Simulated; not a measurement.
The system is NaAlO3.

```
CELL_PARAMETERS angstrom
3.75438 0.00000 0.00000
0.00000 3.75438 0.00000
0.00000 0.00000 3.75438
ATOMIC_POSITIONS crystal
Al 0.50000 0.50000 0.50000
Na 0.00000 0.00000 0.00000
O 0.00000 0.50000 0.50000
O 0.50000 0.00000 0.50000
O 0.50000 0.50000 0.00000
```

The cell comes from a database or a generator and needn't be the stable form of this composition.

- Program: an electronic-structure code
- Task: single point
- Functional: PBEsol
- Potentials or basis: built-in PAW
- Cutoff: 420 eV (not typed: the program's choice for these potentials)
- k mesh: 7 × 7 × 7
- Occupations: fermi-dirac, width 0.05 eV
- Spin: no spin polarisation

On this cell: pressure -5.2 GPa; largest force zero by symmetry; band gap on the k mesh none (metal or under the smearing width).

The same run follows on a disturbed copy (atoms moved at random, drawn with an rms of 0.05 Å):

```xyz
5
Lattice="3.7544 0.0000 0.0000 0.0000 3.7544 0.0000 0.0000 0.0000 3.7544" Properties=species:S:1:pos:R:3 pbc="T T T"
Al    1.8684    1.9031    1.8437
Na   -0.0037   -0.0262    0.0416
O    -0.0160    1.8846    1.8802
O     1.8461   -0.0101    1.8797
O     1.8607    1.9069    0.0189
```

What changes?

The energy (extrapolated to zero smearing) moves by +7.6 meV/atom; pressure -4.8 GPa; largest force 1.020 eV/Å; band gap on the k mesh none (metal or under the smearing width).

Forces in eV/Å, atoms in the order of the input:
```
Al  -0.123 -0.535  0.860
Na  -0.013  0.078 -0.108
O    0.040 -0.038  0.002
O    0.079  0.629  0.005
O    0.016 -0.134 -0.759
```

Stress tensor (GPa, compression positive):
```
-5.20 -0.06  0.04
-0.06 -4.85  0.01
 0.04  0.01 -4.44
```

Caveats: the PAW data sets come from PBE, with cores solved anew for the run's functional, which leaves a small shift of forces and pressure.

Run times: of two timed runs behind this (PBEsol single point; inputs of 5 atoms), the shorter took 4.1 s of wall time and the longer 16 s, on one thread of Intel Xeon at 2.3 GHz. Launch command: `dft run input.yaml --threads 1 --pin off --max-ram 3584MiB --backend cpu --events-out ev --progress --plain --runs-dir out`. The hosts were shared, and the program was a development build.
